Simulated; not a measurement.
# NbSn2: one candidate structure

Where does NbSn2 go from the start given, structure reported for this formula (Fddd, No. 70)?

Method: DFT PBE, scalar-relativistic, plane waves, PAW.

## 1. The structure to begin with

The structure is orthorhombic, space group Fddd (No. 70). The conventional cell has a = 5.626 Å, b = 9.874 Å, c = 19.116 Å, α = 90.00°, β = 90.00°, γ = 90.00°. Nb (site symmetry 2) is surrounded by 2 Nb at 2.84 Å and 8 Sn at 2.86 to 2.95 Å. Sn (site symmetry 2) is surrounded by 4 Nb at 2.86 to 2.94 Å and 3 Sn at 3.24 to 3.34 Å. Around Sn (site symmetry 2) lie 4 Nb at 2.94 to 2.95 Å and 3 Sn at 3.15 to 3.27 Å.

Coordinates:

```
CELL_PARAMETERS angstrom
0.00000 4.93700 9.55800
2.81300 0.00000 9.55800
2.81300 4.93700 0.00000
ATOMIC_POSITIONS crystal
Nb 0.87681 0.87681 0.62319
Nb 0.62319 0.62319 0.87681
Nb 0.37319 0.37319 0.62681
Nb 0.62681 0.62681 0.37319
Sn 0.91905 0.58095 0.91905
Sn 0.58095 0.91905 0.58095
Sn 0.33095 0.66905 0.33095
Sn 0.66905 0.33095 0.66905
Sn 0.16754 0.16754 0.33246
Sn 0.33246 0.33246 0.16754
Sn 0.08246 0.08246 0.91754
Sn 0.91754 0.91754 0.08246
```

## 2. Quick check of gap, pressure and forces

File input.yaml:

```yaml
crystal:
  lattice:
    - [0.0, 4.937, 9.558]
    - [2.813, 0.0, 9.558]
    - [2.813, 4.937, 0.0]
  atoms:
    - { symbol: Nb, position: [0.87681, 0.87681, 0.62319] }
    - { symbol: Nb, position: [0.62319, 0.62319, 0.87681] }
    - { symbol: Nb, position: [0.37319, 0.37319, 0.62681] }
    - { symbol: Nb, position: [0.62681, 0.62681, 0.37319] }
    - { symbol: Sn, position: [0.91905, 0.58095, 0.91905] }
    - { symbol: Sn, position: [0.58095, 0.91905, 0.58095] }
    - { symbol: Sn, position: [0.33095, 0.66905, 0.33095] }
    - { symbol: Sn, position: [0.66905, 0.33095, 0.66905] }
    - { symbol: Sn, position: [0.16754, 0.16754, 0.33246] }
    - { symbol: Sn, position: [0.33246, 0.33246, 0.16754] }
    - { symbol: Sn, position: [0.08246, 0.08246, 0.91754] }
    - { symbol: Sn, position: [0.91754, 0.91754, 0.08246] }
basis:
  ecutwfc: 420
kpoints:
  mp_grid: { grid: [4, 4, 4] }
hamiltonian:
  xc: pbe
scf:
  occupations: { method: gaussian, width: 0.1 }
  lower_state_search: "off"
output:
  forces: true
  stress: true
  eigenvalues: true
```

Run with:

```sh
> dft run input.yaml --threads 4 --pin off --max-ram 10240MiB --backend cpu --events-out ev --progress --plain --runs-dir out
```

Output, cut to the lines that bear on the results:

```text
[...]
SCF converged after 7 iterations
Free energy (F): -66404.255362 eV
[...]
E sigma→0 (E₀):  -66404.229810 eV
Entropy (-TS):   -0.051105 eV (-4.259 meV/atom)
Fermi energy:    13.890831 eV
[...]
--- Forces (eV/Å), atoms counted from 1 ---
  atom   1  Nb     0.00000000     0.00000000     0.04441553
  atom   2  Nb     0.00000000     0.00000000    -0.04441553
  atom   3  Nb    -0.00000000     0.00000000    -0.04441553
  atom   4  Nb    -0.00000000    -0.00000000     0.04441553
  atom   5  Sn    -0.00000000     0.02666481    -0.00000000
  atom   6  Sn     0.00000000    -0.02666481    -0.00000000
  atom   7  Sn     0.00000000    -0.02666481     0.00000000
  atom   8  Sn    -0.00000000     0.02666481     0.00000000
[...]
--- Stress (GPa, compression-positive) ---
        3.629491      -0.000000      -0.000000
       -0.000000       2.855144      -0.000000
       -0.000000      -0.000000       3.372337
  P = ⅓ Tr σ = 3.2857 GPa (32.857 kbar)
--- Band table (eV; the first three rows and the last of 18) ---
[...]
```

It took 9 s on 4 threads of Arm Neoverse V1, shared host; peak memory 1.1 GiB.

The probe gives pressure 3.3 GPa, largest force 0.04 eV/Å, gap on this mesh none (metal). The gap decides the next run's mesh: 8×8×8 points.

## 3. The relaxation

input.yaml: that of step 2 with these lines changed.

```diff
@@ -21,3 +21,3 @@
 kpoints:
-  mp_grid: { grid: [4, 4, 4] }
+  mp_grid: { grid: [8, 8, 8] }
 hamiltonian:
@@ -26,3 +26,2 @@
   occupations: { method: gaussian, width: 0.1 }
-  lower_state_search: "off"
 output:
@@ -31 +30,6 @@
   eigenvalues: true
+relax:
+  adjacent_minimum: "off"
+  f_tol: 0.01
+  max_steps: 80
+  cell: { stress_tol: 0.05 }
```

Run with:

```sh
> dft run input.yaml --threads 4 --pin off --max-ram 10240MiB --backend cpu --events-out ev --progress --plain --runs-dir out
```

Output:

```text
Warning: RAYON_NUM_THREADS=4 ignored (pool sized by the plan → 4); use --threads N
Engine: dft, aarch64-unknown-linux-gnu
Pseudopotentials: kind: paw
Pseudopotential: Nb, paw, valence charge 13, recommended cutoff 420 eV (normal), Nb.paw
Pseudopotential: Sn, paw, valence charge 14, recommended cutoff 420 eV (normal), Sn.paw
Functional definition: PBE
  parameter kappa = 0.804
  parameter beta = 0.06672455060314922
  exchange = pbe_x(kappa = kappa, mu = beta*pi^2/3)
  correlation = pbe_c(beta = beta)
Crystal: 12 atoms, lattice volume = 265.479 Å³
Basis set: ecut = 420 eV, 5207 PW (Γ), exchange–correlation on 144×144×80 points (8 copies of the dense FFT grid, shifted against one another)
Bands: 99, of which v1, the nominal top of the filled ones, is band 82 counted from 1 (81 counted from 0)
Symmetry: 8 space group operations
Space group: Fddd (ITA 70), of the structure as read, at distance tolerance 6.4e-5 Å
k-points: 95 of 512
Non-local potential: Nb, projectors of the file, l = 0: 3, l = 1: 2, l = 2: 2, l = 3: 1
Non-local potential: Sn, projectors of the file, l = 0: 2, l = 1: 2, l = 2: 2, l = 3: 2
PAW form: soft (Blöchl's): semilocal exchange-correlation on the pseudo side does not see the compensation charge
PAW one-centre angular grid: Nb, 590 points (default); XC on 64 Gauss nodes
PAW one-centre angular grid: Sn, 590 points (default); XC on 64 Gauss nodes
Initial density: superposition of atomic densities (neutral atoms: chi_scale 0, normalization atom), corrected by the library's trained network
Initial wavefunctions: pseudopotential atomic-orbital guess
Functional: x = pbe(κ = 0.804, μ = 0.2195149727645171), c = pbe(β = 0.06672455060314922)
SCF iter   1: F=—  HF=-66404.342880 eV  |F-HF|=—  |Δ(HF+E_count)|=         —  Δρ=4.34e-3  dr2=8.97e-2  ethr=1.77e-3  ⟨swp⟩=6.2  Hψ=34682  notcnv=0  defer=11
preconditioner: auto → Kerker (q_TF=auto, 2.518 Å⁻¹)  [metal: Δε(μ)=0.008 eV  Ē_g=16.467 eV  σ=0.100 eV  W_gap=0.05  n_scr=66 (ndim 8)  ℏωp=26.2 eV  f_vac=0.000  D(μ)=7.31/eV (n_scr^D=40)]
SCF iter   2: F=—  HF=-66404.337558 eV  |F-HF|=—  |Δ(HF+E_count)|=   5.32e-3  Δρ=2.46e-3  dr2=2.84e-2  ethr=5.47e-5  ⟨swp⟩=1.7  Hψ=11041  notcnv=0  defer=24
SCF iter   3: F=—  HF=-66404.334435 eV  |F-HF|=—  |Δ(HF+E_count)|=   3.12e-3  Δρ=3.71e-4  dr2=6.56e-4  ethr=1.73e-5  ⟨swp⟩=2.0  Hψ=10487  notcnv=0  defer=24
SCF iter   4: F=—  HF=-66404.334352 eV  |F-HF|=—  |Δ(HF+E_count)|=   8.30e-5  Δρ=1.15e-4  dr2=4.13e-5  ethr=4.00e-7  ⟨swp⟩=2.2  Hψ=14592  notcnv=0  defer=24
SCF iter   5: F=—  HF=-66404.334545 eV  |F-HF|=—  |Δ(HF+E_count)|=   1.93e-4  Δρ=4.42e-5  dr2=8.83e-6  ethr=2.52e-8  ⟨swp⟩=2.0  Hψ=14360  notcnv=0  defer=26
SCF iter   6: F=—  HF=-66404.334544 eV  |F-HF|=—  |Δ(HF+E_count)|=   6.22e-7  Δρ=1.12e-5  dr2=6.29e-7  ethr=5.38e-9  ⟨swp⟩=2.0  Hψ=11050  notcnv=0  defer=26
SCF iter   7: F=-66404.334544 eV  HF=-66404.334544 eV  |F-HF|=1.15e-8  |Δ(HF+E_count)|=   2.90e-8  Δρ=3.25e-6  dr2=4.35e-8  ethr=6.10e-11  ⟨swp⟩=10.3  Hψ=41356  notcnv=0
SCF 1 converged in 7 iterations: F = -66404.334544 eV  dr2 = 4.35e-8
relax step   1: F+E_penalty+E_count = -66404.33454432 eV  Δ(F+E_penalty+E_count) = +0.000e0 eV  max|allowed force component| = 5.382e-2 eV/Å  Δτ_max = 0.0000 Å  P = +3.255 GPa  Ω = 265.479 Å³  (7 SCF iters, dr2 threshold 1.00e-7 eV, accepted)
[... 14 lines left out ...]
relax step   2: F+E_penalty+E_count = -66404.23721801 eV  Δ(F+E_penalty+E_count) = +9.733e-2 eV  max|allowed force component| = 1.112e-1 eV/Å  Δτ_max = 0.0188 Å  P = -4.132 GPa  Ω = 286.935 Å³  energy of the carried Pulay correction = -5.741e-3 eV  (7 SCF iters, dr2 threshold 1.20e-6 eV, rejected (line search))
[... 14 lines left out ...]
relax step   3: F+E_penalty+E_count = -66404.41729585 eV  Δ(F+E_penalty+E_count) = -8.275e-2 eV  max|allowed force component| = 1.718e-2 eV/Å  Δτ_max = 0.0085 Å  P = -0.281 GPa  Ω = 274.633 Å³  energy of the carried Pulay correction = -2.505e-3 eV  (9 SCF iters, accepted)
[... 13 lines left out ...]
relax step   4: F+E_penalty+E_count = -66404.41828426 eV  Δ(F+E_penalty+E_count) = -9.884e-4 eV  max|allowed force component| = 4.599e-3 eV/Å  Δτ_max = 0.0010 Å  P = -0.024 GPa  Ω = 273.923 Å³  energy of the carried Pulay correction = -2.314e-3 eV  (6 SCF iters, dr2 threshold 3.28e-7 eV, accepted)
[... 11 lines left out ...]
relax step   5: F+E_penalty+E_count = -66404.41834042 eV  Δ(F+E_penalty+E_count) = -5.616e-5 eV  max|allowed force component| = 8.548e-4 eV/Å  Δτ_max = 0.0005 Å  P = +0.001 GPa  Ω = 273.858 Å³  energy of the carried Pulay correction = -2.296e-3 eV  (6 SCF iters, dr2 threshold 9.65e-9 eV, accepted)
[... 17 lines left out ...]
relax step   6: F+E_penalty+E_count = -66404.42064181 eV  Δ(F+E_penalty+E_count) = -2.301e-3 eV  max|allowed force component| = 9.086e-4 eV/Å  Δτ_max = 0.0000 Å  P = -0.000 GPa  Ω = 273.858 Å³  stress off target by 7.23e-3 GPa  SCF on the basis re-selected at this cell (its energy is not comparable with the rows above)  (9 SCF iters)
basis re-selected at this cell: Δ(F+E_penalty+E_count) = -2.301e-3 eV, ΔP = -0.001 GPa vs the last step (what re-selecting the basis moved, of the pressure what is left beyond the Pulay correction that the steps carried, after the strain that the cell walked since its last selection, with what the two solves' SCF thresholds leave and, on support functions, any second-order correction that the steps lacked; it is no measure of the basis error at this ecutwfc). The dense FFT grid was sized anew with the basis: this SCF ran on 75×72×40 points, the steps before it on 72×72×40, so part of this shift can come from that change (see relax.cell in the input reference). This SCF's stress stands 7.23e-3 GPa from its target on what of the cell is left free (relax.cell.stress_tol is 5.00e-2 GPa) and its largest allowed force component is 9.09e-4 eV/Å (relax.f_tol is 1.00e-2 eV/Å): within both
SCF converged after 9 iterations
Free energy (F): -66404.420642 eV
Harris-Foulkes:  -66404.420642 eV  (|F-HF|=0.00e0)
Internal energy: -66404.382942 eV  (E = F + TS)
E sigma→0 (E₀):  -66404.401792 eV
Entropy (-TS):   -0.037700 eV (-3.142 meV/atom)
Fermi energy:    13.356608 eV
--- Per-component energies (eV) ---
  E_band       = -868.571021
  E_kinetic    = 3074.713089
  E_local      = -9414.494363  (includes V_loc(G=0)·N_el)
  E_nonlocal   = 224.814837
  E_hartree    = 5077.830496
  E_xc         = -3760.884416
  E_vxc        = -1619.466002  (∫ρ·V_xc dr)
  E_paw        = -45395.567710  (= ΣΔE_a)
  E_vpaw       = -3289.799594  (= ΣTr[D̂ρ^β])
  E_aug_tail   = 0.000020  (compensation charges beyond the density's cutoff)
  E_ewald      = -16210.794896
  E_smearing   = -0.037700  (= −TS)
  E_closure    = 0.000000  (closes the sum)
  Σ components = -66404.420642   (vs F -66404.420642, Δ=0.00e0)
--- Forces (eV/Å), atoms counted from 1 ---
  atom   1  Nb     0.00000000     0.00000000     0.00090863
  atom   2  Nb     0.00000000     0.00000000    -0.00090863
  atom   3  Nb    -0.00000000     0.00000000    -0.00090863
  atom   4  Nb    -0.00000000    -0.00000000     0.00090863
  atom   5  Sn     0.00000000     0.00054997    -0.00000000
  atom   6  Sn     0.00000000    -0.00054997    -0.00000000
  atom   7  Sn     0.00000000    -0.00054997     0.00000000
  atom   8  Sn    -0.00000000     0.00054997     0.00000000
  atom   9  Sn    -0.00000000    -0.00000000    -0.00040474
  atom  10  Sn    -0.00000000    -0.00000000     0.00040474
  atom  11  Sn     0.00000000     0.00000000     0.00040474
  atom  12  Sn     0.00000000     0.00000000    -0.00040474
  max |Σ_I F_I| component: 1.73e-18 eV/Å
--- Stress (GPa, compression-positive) ---
       -0.004811      -0.000000      -0.000000
       -0.000000      -0.003340       0.000000
       -0.000000       0.000000       0.007234
  P = ⅓ Tr σ = -0.0003 GPa (-0.003 kbar)
--- Band table (eV; the first three rows and the last of 95) ---
  k-point 0: bands = ["-41.4616", "-41.4614", "-41.3590", "-41.3590", "-17.9065", "-17.9022", "-17.6280", "-17.6269", "-17.6245", "-17.6148", "-17.5169", "-17.5164", "-17.5066", "-17.5062", "-17.0025", "-17.0023", "-7.8808", "-7.8675", "-7.8612", "-7.8610", "-7.8581", "-7.8558", "-7.8385", "-7.8359", "-7.8317", "-7.8229", "-7.7969", "-7.7945", "-7.7945", "-7.7942", "-7.7921", "-7.7681", "-7.7650", "-7.7635", "-7.7556", "-7.7524", "-7.7498", "-7.7474", "-7.7432", "-7.7388", "-7.7372", "-7.7354", "-7.7315", "-7.7247", "-7.7183", "-7.7038", "-7.7003", "-7.6969", "-7.6952", "-7.6936", "-7.6878", "-7.6802", "-7.6782", "-7.6743", "-7.6468", "-7.6463", "2.8697", "4.4116", "4.7125", "6.7322", "6.9350", "7.5595", "7.6737", "8.0904", "9.8571", "10.0276", "10.4559", "10.5088", "10.5305", "10.6916", "10.8252", "10.9700", "11.2005", "11.2832", "11.3706", "11.5582", "11.7455", "12.0340", "12.2540", "12.2672", "12.3455", "12.3678", "12.9353", "13.0032", "13.9979", "14.0049", "15.0463", "15.4622", "15.5095", "15.5697", "15.5995", "15.6834", "15.8523", "15.9151", "16.2003", "16.2184", "16.6833", "16.7158", "17.0932"]
[... 3 lines left out ...]
--- Relaxed structure (5 steps of the walk, 4 accepted, 1 SCFs on fresh bases) ---
  F+E_penalty+E_count = -66404.42064181 eV   max|allowed force component| = 9.086e-4 eV/Å   (the final SCF, on the basis selected at the relaxed cell)
  cell:  # Å, volume = 273.8584 Å³
    - [3.117694868279568e-33, 4.962636733728633, 9.653641141331118]
    - [2.858198612766885, 2.0612299476615133e-33, 9.653641141331118]
    - [2.858198612766885, 4.962636733728633, 1.6227784095893307e-33]
  atoms:
    - { symbol: Nb, position: [0.8769695661702394, 0.8769695661702396, 0.6230304338297605] }
    - { symbol: Nb, position: [0.6230304338297602, 0.6230304338297604, 0.8769695661702397] }
    - { symbol: Nb, position: [0.3730304338297603, 0.3730304338297603, 0.6269695661702397] }
    - { symbol: Nb, position: [0.6269695661702398, 0.6269695661702398, 0.3730304338297602] }
    - { symbol: Sn, position: [0.9187490578169523, 0.5812509421830477, 0.9187490578169526] }
    - { symbol: Sn, position: [0.5812509421830472, 0.9187490578169528, 0.5812509421830474] }
    - { symbol: Sn, position: [0.33125094218304724, 0.6687490578169528, 0.3312509421830474] }
    - { symbol: Sn, position: [0.6687490578169524, 0.3312509421830476, 0.6687490578169526] }
    - { symbol: Sn, position: [0.16717159178179306, 0.16717159178179306, 0.3328284082182069] }
    - { symbol: Sn, position: [0.3328284082182069, 0.3328284082182069, 0.16717159178179308] }
    - { symbol: Sn, position: [0.08282840821820707, 0.08282840821820685, 0.9171715917817931] }
    - { symbol: Sn, position: [0.9171715917817932, 0.917171591781793, 0.08282840821820692] }
```

It took 5.9 min on 4 threads of Arm Neoverse V1, shared host; peak memory 2.2 GiB.

Relaxation path:

| step | E - E(step 1) (eV/cell) | largest force component (eV/Å) | pressure (GPa) | volume (Å³) |
| --- | --- | --- | --- | --- |
| 1 | 0.0000 | 0.0538 | 3.25 | 265.48 |
| 2 | 0.0973 | 0.1112 | -4.13 | 286.94 |
| 3 | -0.0828 | 0.0172 | -0.28 | 274.63 |
| 4 | -0.0837 | 0.0046 | -0.02 | 273.92 |
| 5 | -0.0838 | 0.0009 | 0.00 | 273.86 |
| 6 | -0.0861 | 0.0009 | 0.00 | 273.86 |

Step 1 is the start. Step 6 repeats the geometry before it on a plane-wave basis chosen anew for that cell, so its energy need not be comparable with the rows above. Step 2 was tried and not accepted.

|  | before | after | change |
| --- | --- | --- | --- |
| a (Å) | 10.758 | 10.855 | +0.9 % |
| b (Å) | 9.963 | 10.068 | +1.0 % |
| c (Å) | 5.682 | 5.727 | +0.8 % |
| α (°) | 81.97 | 81.85 | -0.1 % |
| β (°) | 66.50 | 66.66 | +0.2 % |
| γ (°) | 31.53 | 31.49 | -0.2 % |
| volume (Å³/atom) | 22.12 | 22.82 | +3.2 % |
| shortest distance (Å) | 2.842 | 2.864 | +0.8 % |
| space group (0.01 Å) | Fddd | Fddd | same |

Forces and stress were held to the start's 8 operations: a distortion of lower symmetry was not tested.

## 4. Changing settings: mp_grid.shift [0.5, 0.5, 0.5], xc rpbe, lower_state_search light, ecutwfc left out

File input.yaml:

```yaml
crystal:
  lattice:
    - [0.0, 4.9626367337, 9.6536411413]
    - [2.8581986128, 0.0, 9.6536411413]
    - [2.8581986128, 4.9626367337, 0.0]
  atoms:
    - { symbol: Nb, position: [0.8769695662, 0.8769695662, 0.6230304338] }
    - { symbol: Nb, position: [0.6230304338, 0.6230304338, 0.8769695662] }
    - { symbol: Nb, position: [0.3730304338, 0.3730304338, 0.6269695662] }
    - { symbol: Nb, position: [0.6269695662, 0.6269695662, 0.3730304338] }
    - { symbol: Sn, position: [0.9187490578, 0.5812509422, 0.9187490578] }
    - { symbol: Sn, position: [0.5812509422, 0.9187490578, 0.5812509422] }
    - { symbol: Sn, position: [0.3312509422, 0.6687490578, 0.3312509422] }
    - { symbol: Sn, position: [0.6687490578, 0.3312509422, 0.6687490578] }
    - { symbol: Sn, position: [0.1671715918, 0.1671715918, 0.3328284082] }
    - { symbol: Sn, position: [0.3328284082, 0.3328284082, 0.1671715918] }
    - { symbol: Sn, position: [0.0828284082, 0.0828284082, 0.9171715918] }
    - { symbol: Sn, position: [0.9171715918, 0.9171715918, 0.0828284082] }
kpoints:
  mp_grid: { grid: [8, 8, 8], shift: [0.5, 0.5, 0.5] }
hamiltonian:
  xc: rpbe
scf:
  occupations: { method: gaussian, width: 0.1 }
  lower_state_search: light
output:
  forces: true
  eigenvalues: true
  stress: true
```

Run with:

```sh
> dft run input.yaml --threads 4 --pin off --max-ram 10240MiB --backend cpu --events-out ev --progress --plain --runs-dir out
```

Output, cut to the lines that bear on the results:

```text
Warning: crystal.symmetry: narrowed to the stabiliser of the k-point mesh — unitary ops 8 → 2; excluded 6 operations that carry a point of the 8×8×8 mesh (shift [0.5, 0.5, 0.5]) off the mesh (the run samples exactly the mesh kpoints.mp_grid names, as under crystal.symmetry.detect: false, [...]
Warning: RAYON_NUM_THREADS=4 ignored (pool sized by the plan → 4); use --threads N
[...]
[... 3 set-up lines as earlier in the session ...]
Functional definition: RPBE
[...]
Crystal: 12 atoms, lattice volume = 273.858 Å³
Basis set: ecut = 420 eV, 5397 PW (Γ), exchange–correlation on 150×144×80 points (8 copies of the dense FFT grid, shifted against one another)
Bands: 99, of which v1, the nominal top of the filled ones, is band 82 counted from 1 (81 counted from 0)
Symmetry: 2 space group operations
k-points: 256 of 512
[...]
SCF iter   1: F=—  HF=-66500.255729 eV  |F-HF|=—  |Δ(HF+E_count)|=         —  Δρ=5.67e-3  dr2=1.59e-1  ethr=1.77e-3  ⟨swp⟩=6.2  Hψ=93550  notcnv=0  defer=20
[...]
SCF iter   7: F=-66500.238085 eV  HF=-66500.238085 eV  |F-HF|=2.10e-8  |Δ(HF+E_count)|=   1.64e-9  Δρ=3.89e-6  dr2=7.47e-8  ethr=6.10e-11  ⟨swp⟩=10.6  Hψ=119851  notcnv=0
[...]
SCF converged after 7 iterations
Free energy (F): -66500.238085 eV
[...]
E sigma→0 (E₀):  -66500.221954 eV
Entropy (-TS):   -0.032261 eV (-2.688 meV/atom)
Fermi energy:    13.469844 eV
[...]
--- Forces (eV/Å), atoms counted from 1 ---
  atom   1  Nb     0.00119528    -0.00071143     0.01485176
  atom   2  Nb    -0.00014826     0.00009579     0.00142099
  atom   3  Nb    -0.00119528     0.00071143    -0.01485176
  atom   4  Nb     0.00014826    -0.00009579    -0.00142099
  atom   5  Sn    -0.00052324     0.01136148    -0.00415519
  atom   6  Sn     0.00057877    -0.01250984    -0.00448447
  atom   7  Sn     0.00052324    -0.01136148     0.00415519
  atom   8  Sn    -0.00057877     0.01250984     0.00448447
[...]
--- Stress (GPa, compression-positive) ---
        2.017244      -0.058684       0.006940
       -0.058684       1.924181      -0.002284
        0.006940      -0.002284       2.113395
  P = ⅓ Tr σ = 2.0183 GPa (20.183 kbar)
--- Band table (eV; the first three rows and the last of 256) ---
[...]
```

Run time: 2.3 min. Hardware: 4 threads of Arm Neoverse V1, shared host; peak memory 4.1 GiB.

```
    run     ending   energy change  pressure (GPa)  gap (eV)  force (eV/Å)  cycles     time
 step 3  converged               -             0.0      0.00          0.00       -  5.9 min
variant  converged  not comparable             2.0      0.00          0.03       7  2.3 min
```

A change of functional puts the total energy on another scale; the pressure goes from 0.0 to 2.0 GPa and the largest force goes from 0.00 to 0.03 eV/Å. 

## 5. Results

Formation energies count from the elements, computed with the same settings in runs not shown here.

```
                          quantity                                                                       value
               cell (conventional)  a = 5.716 Å, b = 9.925 Å, c = 19.307 Å, α = 90.00°, β = 90.00°, γ = 90.00°
                       space group                                                               Fddd (No. 70)
                            volume                                                               22.82 Å³/atom
                   gap on the mesh                                                                none (metal)
formation energy from the elements                                                              -0.130 eV/atom
```

What this shows: The space group stayed Fddd, and from the first guess the volume went from 22.12 to 22.82 Å³/atom. With -0.13 eV/atom it lies under the elements, which doesn't yet make it stable against other compounds of them.
